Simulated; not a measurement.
# FeNi: from a guess to a relaxed structure, part 2 of 2

Where does this trial cell of FeNi go when cell and atoms are let free?

DFT PBE, scalar-relativistic, plane waves, PAW.

**4. Final relaxation**

The end of the coarse run is made exact in the group found at a tolerance of 0.06 Å and reduced to its primitive cell.

Contents of input.yaml:

```yaml
crystal:
  lattice:
    - [0.0, 2.5886000104, 2.5886000104]
    - [2.5886000104, 0.0, 2.5886000104]
    - [2.5886000104, 2.5886000104, 0.0]
  atoms:
    - { symbol: Fe, position: [0.0, 0.0, 0.0], spin: 3.07 }
    - { symbol: Ni, position: [0.75, 0.75, 0.75], spin: 0.88 }
basis:
  ecutwfc: 420
kpoints:
  mp_grid: { grid: [18, 18, 18] }
hamiltonian:
  xc: pbe
scf:
  occupations: { method: gaussian, width: 0.1 }
output:
  forces: true
  stress: true
  eigenvalues: true
  populations: true
magnetization:
  spin_polarized: true
relax:
  adjacent_minimum: "off"
  f_tol: 0.01
  max_steps: 80
  cell: { stress_tol: 0.05 }
```

On the command line:

```
$ dft run input.yaml --threads 1 --pin off --max-ram 2560MiB --backend cpu --events-out ev --progress --plain --runs-dir out
```

The program printed (excerpt; [...] marks lines left out):

```text
Warning: RAYON_NUM_THREADS=1 ignored (pool sized by the plan → 1); use --threads N
[...]
Pseudopotentials: kind: paw
Pseudopotential: Fe, paw, valence charge 16, recommended cutoff 420 eV (normal), Fe.paw
Pseudopotential: Ni, paw, valence charge 18, recommended cutoff 420 eV (normal), Ni.paw
Functional definition: PBE
[...]
Crystal: 2 atoms, lattice volume = 34.692 Å³
Basis set: ecut = 420 eV, 645 PW (Γ), exchange–correlation on 50×50×50 points (8 copies of the dense FFT grid, shifted against one another)
Bands: 23, of which v1, the nominal top of the filled ones, is band 17 counted from 1 (16 counted from 0)
Symmetry: 24 space group operations
Space group: F-43m (ITA 216), of the structure as read, at distance tolerance 3.3e-5 Å
Magnetic group: BNS 216.74 (UNI 1576), of the structure as read, at distance tolerance 3.3e-5 Å
k-points: 195 of 5832 (time reversal used)
[...]
        0.042995       0.000000       0.000000
        0.000000       0.042995       0.000000
        0.000000       0.000000       0.042995
  P = ⅓ Tr σ = 0.0430 GPa (0.430 kbar)
--- Band table (eV; the first three rows and the last of 390) ---
[... band rows left out ...]
[...]
--- Relaxed structure (2 steps of the walk, 2 accepted, 1 SCFs on fresh bases) ---
  F+E_penalty+E_count = -10317.79013072 eV   max|allowed force component| = 2.168e-17 eV/Å   (the final SCF, on the basis selected at the relaxed cell)
  cell:  # Å, volume = 34.7079 Å³
    - [-8.152595252632945e-34, 2.589003157227576, 2.589003157227576]
    - [2.589003157227576, -1.98719509282928e-33, 2.589003157227576]
    - [2.589003157227576, 2.589003157227576, -1.6814727708555446e-33]
  atoms:
    - { symbol: Fe, position: [-1.1780070564636677e-34, 9.920059422851938e-35, 2.232013370141686e-34] }
    - { symbol: Ni, position: [0.75, 0.75, 0.75] }
--- Löwdin populations: 2 sites ---
  site symbol       q [e]    m [muB]
     0     Fe     15.7192     3.0083
     1     Ni     17.9009     0.7666
  spilling = 0.011174 (of n_electrons = 34.000000)
```

Wall time 2.8 min (1 thread of Intel Xeon at 2.70GHz, shared host); peak memory 0.63 GiB.

The steps of the relaxation:

| step | E - E(step 1) (eV/cell) | largest force component (eV/Å) | pressure (GPa) | volume (Å³) |
| --- | --- | --- | --- | --- |
| 1 | 0.0000 | 0.0000 | 0.08 | 34.69 |
| 2 | 0.0000 | 0.0000 | 0.04 | 34.71 |
| 3 | 0.0000 | 0.0000 | 0.04 | 34.71 |

Step 1 is the start. Step 3 repeats the geometry before it on a plane-wave basis chosen anew for that cell, so its energy need not be comparable with the rows above.

Lengths and angles in the start's conventional setting:

|  | before | after | change |
| --- | --- | --- | --- |
| a (Å) | 5.177 | 5.178 | 0.0 % |
| b (Å) | 5.177 | 5.178 | 0.0 % |
| c (Å) | 5.177 | 5.178 | 0.0 % |
| volume (Å³/atom) | 17.35 | 17.35 | 0.0 % |
| shortest distance (Å) | 2.242 | 2.242 | 0.0 % |
| space group (0.01 Å) | F-43m | F-43m | same |

Forces and stress were held to the start's 24 operations: a distortion of lower symmetry was not tested.

By site:

```
atom  moment in the atom's sphere (μB)  Löwdin electrons
 Fe1                              2.81             15.72
 Ni2                              0.81             17.90
```

The Löwdin counts miss 0.38 of the 34 electrons, which the atomic orbitals do not span, so they are no charges.

**5. Variant: ecutwfc 350 eV, mp_grid.shift [0.5, 0.5, 0.5], occupations.method methfessel_paxton, occupations.width 0.05**

Contents of input.yaml:

```yaml
crystal:
  lattice:
    - [0.0, 2.5890031572, 2.5890031572]
    - [2.5890031572, 0.0, 2.5890031572]
    - [2.5890031572, 2.5890031572, 0.0]
  atoms:
    - { symbol: Fe, position: [0.0, 0.0, 0.0], spin: 3.07 }
    - { symbol: Ni, position: [0.75, 0.75, 0.75], spin: 0.88 }
basis:
  ecutwfc: "350 eV"
kpoints:
  mp_grid: { grid: [18, 18, 18], shift: [0.5, 0.5, 0.5] }
hamiltonian:
  xc: pbe
scf:
  occupations: { method: methfessel_paxton, width: 0.05 }
output:
  forces: true
  eigenvalues: true
  stress: true
magnetization:
  spin_polarized: true
```

On the command line:

```
$ dft run input.yaml --threads 1 --pin off --max-ram 2560MiB --backend cpu --events-out ev --progress --plain --runs-dir out
```

The program printed:

```text
Warning: basis.ecutwfc = 350 eV is below the records' recommended 420 eV, and the density's cutoff is lower with it unless basis.ecutrho_ratio is high enough to keep the records' density cutoff: compare with a run at a higher cutoff
Warning: crystal.symmetry: narrowed to the stabiliser of the k-point mesh — unitary ops 24 → 6; excluded 18 operations that carry a point of the 18×18×18 mesh (shift [0.5, 0.5, 0.5]) off the mesh (the run samples exactly the mesh kpoints.mp_grid names, as under crystal.symmetry.detect: false, and its converged state has the mesh's symmetry, not the crystal's; ε∞, the Born charges and the force constants of a linear response (`dielectric:` by the response, `phonons.method: dfpt`) are averaged over those of the crystal's operations that the state keeps within a tolerance, where `mesh_tensors`, `unaveraged_element` or `gamma_mean_max_change_ev_ang2` stands beside them; a row that `dielectric.field_direction` solves alone is averaged likewise, with nothing beside; a Γ-centred mesh of equal divisions is mapped onto itself by every operation and keeps the whole group, as does a half-shifted one under kpoints.further_shifts: images)
Warning: RAYON_NUM_THREADS=1 ignored (pool sized by the plan → 1); use --threads N
[... 9 set-up lines as earlier in the session ...]
Crystal: 2 atoms, lattice volume = 34.708 Å³
Basis set: ecut = 350 eV, 531 PW (Γ), exchange–correlation on 48×48×48 points (8 copies of the dense FFT grid, shifted against one another)
Bands: 23, of which v1, the nominal top of the filled ones, is band 17 counted from 1 (16 counted from 0)
Symmetry: 6 space group operations
k-points: 570 of 5832 (time reversal used)
[... 6 set-up lines as earlier in the session ...]
Starting moments: Σ|m| = 3.95 μB on 2 of 2 sites
[... 2 set-up lines as earlier in the session ...]
iter 1 solved again at ethr=1.18e-3 eV; its pass at ethr=3.10e-3 eV (dr2=4.00e-1 eV) is discarded
SCF iter   1: F=—  HF=-10315.809840 eV  |F-HF|=—  |Δ(HF+E_count)|=         —  Δρ=3.51e-2 (↑2.15e-2 ↓3.51e-2)  dr2=4.03e-1  dr2_m=1.49e-1  M=3.870 μB ∫|m|=3.932 μB  β_m=0.30  ethr=1.18e-3  ⟨swp⟩=1.0  Hψ=132081  notcnv=0
Mixer restart at iter 1: flushing history
preconditioner: auto → Kerker (q_TF=auto, 2.719 Å⁻¹)  [metal: Δε(μ)=0.001 eV  Ē_g=6.559 eV  σ=0.050 eV  W_gap=0.01  n_scr=14 (ndim 8)  ℏωp=26.7 eV  f_vac=0.000  D(μ)=1.67/eV (n_scr^D=14)]
spin=Collinear: Kerker preconditioning applied to the charge; magnetization (m = ρ↑ − ρ↓) channel mixes plain (no charge-response kernel on spin).
SCF iter   2: F=—  HF=-10316.419842 eV  |F-HF|=—  |Δ(HF+E_count)|=   6.10e-1  Δρ=2.39e-2 (↑2.39e-2 ↓2.23e-2)  dr2=3.52e-1  dr2_m=8.87e-2  M=3.837 μB ∫|m|=3.927 μB  β_m=0.65  ethr=1.18e-3  ⟨swp⟩=2.0  Hψ=32816  notcnv=0
SCF iter   3: F=—  HF=-10317.434906 eV  |F-HF|=—  |Δ(HF+E_count)|=    1.02e0  Δρ=1.41e-2 (↑1.41e-2 ↓1.19e-2)  dr2=2.41e-1  dr2_m=1.15e-2  M=3.749 μB ∫|m|=3.889 μB  β_m=0.82  ethr=1.04e-3  ⟨swp⟩=2.3  Hψ=43516  notcnv=0  defer=816
SCF iter   4: F=—  HF=-10317.794676 eV  |F-HF|=—  |Δ(HF+E_count)|=   3.60e-1  Δρ=2.27e-2 (↑1.55e-2 ↓2.27e-2)  dr2=4.02e-1  dr2_m=7.93e-3  M=3.685 μB ∫|m|=3.864 μB  β_m=0.72  ethr=7.07e-4  ⟨swp⟩=2.6  Hψ=45351  notcnv=0  defer=974
SCF iter   5: F=—  HF=-10317.743776 eV  |F-HF|=—  |Δ(HF+E_count)|=   5.09e-2  Δρ=1.04e-2 (↑6.61e-3 ↓1.04e-2)  dr2=6.72e-2  dr2_m=2.37e-3  M=3.679 μB ∫|m|=3.868 μB  β_m=0.63  ethr=7.07e-4  ⟨swp⟩=2.5  Hψ=45162  notcnv=0  defer=918
SCF iter   6: F=—  HF=-10317.734201 eV  |F-HF|=—  |Δ(HF+E_count)|=   9.57e-3  Δρ=7.06e-3 (↑2.86e-3 ↓7.06e-3)  dr2=1.83e-2  dr2_m=1.86e-3  M=3.683 μB ∫|m|=3.873 μB  β_m=0.82  ethr=1.98e-4  ⟨swp⟩=2.7  Hψ=46698  notcnv=0  defer=950
SCF iter   7: F=—  HF=-10317.739018 eV  |F-HF|=—  |Δ(HF+E_count)|=   4.82e-3  Δρ=1.08e-3 (↑1.06e-3 ↓1.08e-3)  dr2=5.87e-4  dr2_m=1.91e-4  M=3.689 μB ∫|m|=3.882 μB  β_m=0.81  ethr=5.38e-5  ⟨swp⟩=2.0  Hψ=40592  notcnv=0  defer=950
SCF iter   8: F=—  HF=-10317.739423 eV  |F-HF|=—  |Δ(HF+E_count)|=   4.05e-4  Δρ=6.33e-4 (↑2.95e-4 ↓6.33e-4)  dr2=1.57e-4  dr2_m=2.87e-5  M=3.692 μB ∫|m|=3.883 μB  β_m=0.90  ethr=1.73e-6  ⟨swp⟩=2.0  Hψ=36413  notcnv=0  defer=950
SCF iter   9: F=—  HF=-10317.738131 eV  |F-HF|=—  |Δ(HF+E_count)|=         —  Δρ=8.89e-4 (↑1.95e-4 ↓8.89e-4)  dr2=3.52e-4  dr2_m=4.03e-5  M=3.693 μB ∫|m|=3.884 μB  β_m=0.90  ethr=4.61e-7  ⟨swp⟩=1.9  Hψ=31983  notcnv=0  defer=950
Mixer restart at iter 9: flushing history
iteration 9: the input's own smearing fills from here on; a Gaussian of 0.05 eV has filled iterations ahead of it
SCF iter  10: F=—  HF=-10317.738852 eV  |F-HF|=—  |Δ(HF+E_count)|=   7.22e-4  S|Δr|=    0.00e0  Δρ=5.15e-3 (↑1.42e-3 ↓5.15e-3)  dr2=1.23e-2  dr2_m=1.13e-3  M=3.689 μB ∫|m|=3.880 μB  β_m=0.48  ethr=4.61e-7  ⟨swp⟩=2.0  Hψ=47290  notcnv=0  defer=950  recentre
SCF iter  11: F=—  HF=-10317.738118 eV  |F-HF|=—  |Δ(HF+E_count)|=   7.35e-4  S|Δr|=    0.00e0  Δρ=3.53e-4 (↑8.94e-5 ↓3.53e-4)  dr2=5.24e-5  dr2_m=6.63e-6  M=3.692 μB ∫|m|=3.884 μB  β_m=0.54  ethr=4.61e-7  ⟨swp⟩=2.0  Hψ=48227  notcnv=0  defer=947
SCF iter  12: F=—  HF=-10317.738112 eV  |F-HF|=—  |Δ(HF+E_count)|=   6.17e-6  S|Δr|=    0.00e0  Δρ=6.32e-5 (↑4.61e-5 ↓6.32e-5)  dr2=2.38e-6  dr2_m=1.92e-7  M=3.692 μB ∫|m|=3.884 μB  β_m=0.50  ethr=1.54e-7  ⟨swp⟩=1.0  Hψ=26010  notcnv=0  defer=947
SCF iter  13: F=—  HF=-10317.738113 eV  |F-HF|=—  |Δ(HF+E_count)|=   1.05e-6  S|Δr|=    0.00e0  Δρ=3.73e-5 (↑1.36e-5 ↓3.73e-5)  dr2=7.03e-7  dr2_m=7.58e-8  M=3.692 μB ∫|m|=3.883 μB  β_m=0.75  ethr=6.99e-9  ⟨swp⟩=2.0  Hψ=35515  notcnv=0  defer=947
SCF iter  14: F=-10317.738113 eV  HF=-10317.738113 eV  |F-HF|=5.48e-8  |Δ(HF+E_count)|=   5.91e-8  S|Δr|=    0.00e0  Δρ=1.06e-5 (↑6.54e-6 ↓1.06e-5)  dr2=8.34e-8  dr2_m=3.25e-9  M=3.692 μB ∫|m|=3.883 μB  ethr=2.94e-10  ⟨swp⟩=5.7  Hψ=96848  notcnv=0
SCF 1 converged in 14 iterations: F = -10317.738113 eV  dr2 = 8.34e-8
this state was not tested for a lower state beside it, because cold or Methfessel-Paxton smearing, or corrected tetrahedra, fill the levels in a way that the test cannot read (fill_not_monotonic; see scf.lower_state_search)
SCF converged after 14 iterations
Magnetization: 3.6923 μB (18.8461 up, 15.1539 down)
Absolute magnetization: 3.8846 μB (∫|ρ↑−ρ↓|, with the PAW one-centre terms)
Spin contamination: 0.0882 ħ² per cell (⟨S²⟩ above its minimum at these occupations)
Per-site moments (μB) at R_I (Å): [(2.8106436700688917, 0.9248837831529931), (0.8089446494352388, 0.9248837831529931)]
Free energy (F): -10317.738113 eV
Harris-Foulkes:  -10317.738113 eV  (|F-HF|=5.48e-8)
Internal energy: -10317.738146 eV  (E = F + TS)
E sigma→0 (E₀):  -10317.738121 eV
Entropy (-TS):   0.000034 eV (0.017 meV/atom)
Fermi energy:    10.560854 eV
--- Per-component energies (eV) ---
  E_band       = -767.590376
  E_kinetic    = 629.034464
  E_local      = -7372.958215  (includes V_loc(G=0)·N_el)
  E_nonlocal   = 866.606580
  E_hartree    = 3103.355773
  E_xc         = -198.277481
  E_vxc        = -255.106467  (∫ρ·V_xc dr)
  E_paw        = -3005.680555  (= ΣΔE_a)
  E_vpaw       = -841.877896  (= ΣTr[D̂ρ^β])
  E_aug_tail   = 0.002111  (compensation charges beyond the density's cutoff)
  E_ewald      = -4339.820822
  E_smearing   = 0.000034  (= −TS)
  E_closure    = -0.000000  (closes the sum)
  Σ components = -10317.738113   (vs F -10317.738113, Δ=0.00e0)
--- Forces (eV/Å), atoms counted from 1 ---
  atom   1  Fe    -0.00056593    -0.00056593    -0.00056593
  atom   2  Ni     0.00056596     0.00056596     0.00056596
  max |Σ_I F_I| component: 2.96e-8 eV/Å
--- Stress (GPa, compression-positive) ---
        0.307161      -0.035427      -0.035427
       -0.035427       0.307161      -0.035427
       -0.035427      -0.035427       0.307161
  P = ⅓ Tr σ = 0.3072 GPa (3.072 kbar)
--- Band table (eV; the first three rows and the last of 1140) ---
  k-point 0 ↑: bands = ["-93.2909", "-78.2982", "-53.6830", "-53.6828", "-53.6828", "-44.3487", "-44.3487", "-44.3487", "3.8996", "6.9077", "6.9077", "7.1117", "7.1205", "7.1205", "8.6327", "8.6357", "8.6357", "9.4686", "9.4686", "21.2090", "21.5639", "21.5639", "22.3662"]
  k-point 1 ↑: bands = ["-93.2909", "-78.2982", "-53.6830", "-53.6828", "-53.6828", "-44.3488", "-44.3487", "-44.3486", "3.9716", "6.8634", "6.9033", "7.1156", "7.1422", "7.1750", "8.6010", "8.6186", "8.6506", "9.4615", "9.4824", "20.1830", "20.6554", "21.5590", "22.4152"]
  k-point 2 ↑: bands = ["-93.2908", "-78.2982", "-53.6831", "-53.6829", "-53.6828", "-44.3492", "-44.3486", "-44.3486", "4.1494", "6.8197", "6.8774", "7.1222", "7.2038", "7.2483", "8.5448", "8.5969", "8.6550", "9.4585", "9.4979", "18.6155", "20.1095", "21.0062", "22.9842"]
  k-point 569 ↓: bands = ["-92.2459", "-74.9759", "-52.6716", "-52.6710", "-52.6709", "-41.1084", "-41.1030", "-41.1029", "7.1486", "8.2941", "8.4293", "8.4880", "8.6522", "8.6735", "9.1434", "10.9117", "10.9219", "11.6606", "11.6621", "12.4375", "18.6763", "18.9390", "21.5421"]
```

Wall time 96 s (1 thread of Intel Xeon at 2.70GHz, shared host); peak memory 0.93 GiB.

```
    run     ending         energy change  pressure (GPa)  gap (eV)  abs. moment (μB)  force (eV/Å)  cycles     time
 step 4  converged                     0             0.0      0.00              3.89          0.00       -  2.8 min
variant  converged  +23.5 meV/atom (σ→0)             0.3      0.00              3.88          0.00      14     96 s
```

Changing the cutoff, k-point mesh and smearing moves the energy by +23.5 meV/atom (σ→0 values). More than one kind of setting changed, and this run alone doesn't tell their shares apart. The log warns that the cutoff is under what these potentials recommend, so the shift holds truncation error. These settings are too coarse to quote as the system's properties.

**6. Outcome**

The summary covers parts 1 to 2. Changes of volume or cell count from the first structure of part 1.

```
                              quantity                                                                      value
symmetry at the end (tolerance 0.05 Å)                                                space group F-43m (No. 216)
                     conventional cell  a = 5.178 Å, b = 5.178 Å, c = 5.178 Å, α = 90.00°, β = 90.00°, γ = 90.00°
                                volume                                                              17.35 Å³/atom
              energy over the elements                                                              +1.21 eV/atom
                       gap on the mesh                                                               none (metal)
                          total moment                                                               3.70 μB/cell
```

**Reading.** The space group F-43m (No. 216) is kept, and the volume per atom grows by 34.5 % from the first guess. With a positive formation energy it can't be a ground state. No finished test with a distortion of lower symmetry is shown, so the end may be a saddle point. Other magnetic orders were not searched.
